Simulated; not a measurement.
## Molecular dynamics of Ba2Br4F15, charge +1

The input (input.yaml):

```yaml
crystal:
  lattice:
    - [-4.834635, 4.834635, 3.98139]
    - [4.834635, -4.834635, 3.98139]
    - [4.834635, 4.834635, -3.98139]
  atoms:
    - { symbol: Ba, position: [-0.02380741, -0.0592934, -0.00617911] }
    - { symbol: Ba, position: [0.21899324, 0.79356104, 0.60046669] }
    - { symbol: Br, position: [0.20992388, 0.53906216, 0.98355412] }
    - { symbol: Br, position: [0.64496648, 0.22928169, 0.06606303] }
    - { symbol: Br, position: [0.74277066, 0.85051933, 0.33408488] }
    - { symbol: Br, position: [0.46639726, 0.40723846, 0.54082828] }
    - { symbol: F, position: [0.18705401, 0.49967093, 0.730981] }
    - { symbol: F, position: [0.95280329, 0.4146392, 0.19699633] }
    - { symbol: F, position: [0.45028468, 0.82049362, 0.32477317] }
    - { symbol: F, position: [0.42521669, 0.14502702, 0.53587057] }
    - { symbol: F, position: [0.67228107, 0.9286755, 0.14407689] }
    - { symbol: F, position: [0.73102164, 0.53789306, 0.76546498] }
    - { symbol: F, position: [0.63836514, 0.35177743, 0.29612281] }
    - { symbol: F, position: [0.10394954, 0.24688118, 0.88809551] }
    - { symbol: F, position: [0.32110894, 0.08022825, 0.92575486] }
    - { symbol: F, position: [0.93713669, 0.81143215, 0.28063695] }
    - { symbol: F, position: [0.55892328, 0.68780954, 0.63909682] }
    - { symbol: F, position: [0.67199931, 0.07170001, 0.82011934] }
    - { symbol: F, position: [0.20434742, 0.79612909, 0.03421404] }
    - { symbol: F, position: [0.20885822, 0.32476552, 0.34109356] }
    - { symbol: F, position: [0.86477416, 0.80856485, 0.54646403] }
total_charge: 1
basis:
  ecutwfc: 420.0
kpoints:
  mp_grid: { grid: [2, 2, 1] }
hamiltonian:
  xc: pbe
scf:
  occupations: { method: fermi_dirac, width: 0.05 }
  lower_state_search: "off"
md:
  timestep: 2
  n_steps: 320
  ensemble: nvt_langevin
  temperature: 2400.0
  initial_velocities: maxwell_boltzmann
  seed: 349789
  friction: 0.01
```

Run as:

```bash
$ dft run input.yaml --threads 1 --pin off --max-ram 3072MiB --backend cpu --events-out ev --progress --plain --runs-dir out
```

It goes on from the last frame of an earlier run, with new velocities.

Output, in part (step lines):

```
md step     0: t =     0.00 fs  T =  2285.7 K  F+E_penalty+E_count = -35152.35916051 eV  E_kin = 6.204480 eV  (14 SCF iters)
md step     1: t =     2.00 fs  T =  2169.3 K  F+E_penalty+E_count = -35152.31399819 eV  E_kin = 5.888509 eV  (12 SCF iters)
md step     2: t =     4.00 fs  T =  2084.1 K  F+E_penalty+E_count = -35152.20203603 eV  E_kin = 5.657212 eV  (11 SCF iters)
md step     3: t =     6.00 fs  T =  1999.5 K  F+E_penalty+E_count = -35152.04668359 eV  E_kin = 5.427629 eV  (11 SCF iters)
md step     4: t =     8.00 fs  T =  2052.9 K  F+E_penalty+E_count = -35151.88240308 eV  E_kin = 5.572626 eV  (11 SCF iters)
md step     5: t =    10.00 fs  T =  1954.8 K  F+E_penalty+E_count = -35151.71894264 eV  E_kin = 5.306302 eV  (9 SCF iters)
md step     6: t =    12.00 fs  T =  1937.5 K  F+E_penalty+E_count = -35151.59786503 eV  E_kin = 5.259188 eV  (9 SCF iters)
md step     7: t =    14.00 fs  T =  1944.7 K  F+E_penalty+E_count = -35151.58336894 eV  E_kin = 5.278940 eV  (10 SCF iters)
[... lines left out ...]
md step   320: t =   640.00 fs  T =  2159.9 K  F+E_penalty+E_count = -35146.96413321 eV  E_kin = 5.862907 eV  (17 SCF iters)
```

The steps, from the saved trajectory:

```
time (fs)  T (K)  potential energy less start (eV)
      0.0   2286                             0.000
     20.0   2173                             0.685
     40.0   1977                             1.206
     60.0   2399                             1.354
     80.0   2078                             1.406
    100.0   1815                             2.158
    120.0   2307                             1.095
    140.0   1504                             2.889
    160.0   2210                             0.868
    180.0   1649                             1.362
    200.0   1877                             3.047
    220.0   1342                             3.516
    240.0   1671                             2.693
    260.0   2076                             1.831
    280.0   1760                             1.462
    300.0   1706                             0.725
    320.0   1686                             1.083
    340.0   1991                             1.190
    360.0   1533                             1.752
    380.0   2132                             1.425
    400.0   1802                             2.766
    420.0   1658                             2.638
    440.0   1784                             2.031
    460.0   1940                             2.795
    480.0   2474                             1.891
    500.0   1950                             2.908
    520.0   2157                             2.138
    540.0   1834                             2.493
    560.0   2105                             3.824
    580.0   2360                             3.724
    600.0   2501                             2.723
    620.0   2320                             5.032
    640.0   2160                             5.395
```

The run went to its last step. The mean temperature of the second half is 16 % below the set value. A run of 0.64 ps of so small a system gives no equilibrium averages. Limits of this set-up: coarse k mesh, charged cell in a uniform background, uncorrected.

Mean squared displacements from the first frame to the last, about the centre of mass: Ba 0.61 Å², Br 0.75 Å², F 1.54 Å².

Last frame:

```xyz
21
Lattice="-4.8346 4.8346 3.9814 4.8346 -4.8346 3.9814 4.8346 4.8346 -3.9814" Properties=species:S:1:pos:R:3
Ba 0.136 -0.062 0.545
Ba 5.484 0.033 1.549
Br 7.141 2.231 -1.448
Br -2.074 2.573 3.246
Br 3.530 0.992 4.661
Br 2.900 2.823 0.844
F 5.958 0.594 -1.810
F -2.152 4.094 4.192
F 4.969 -0.365 4.106
F 1.812 3.188 -0.411
F 2.543 -0.683 5.445
F 3.684 4.268 0.300
F -0.265 3.108 3.308
F 5.417 3.414 -0.880
F 2.719 5.876 -2.090
F 2.480 1.434 6.291
F 4.912 2.838 1.577
F 1.370 6.474 0.167
F 4.237 -2.565 2.605
F 1.746 0.894 1.758
F 2.702 2.735 4.281
```

Run time: 24 min on 1 thread of Intel(R) Xeon(R) 6975P-C (Granite Rapids) (shared host), peak memory 0.95 GiB.
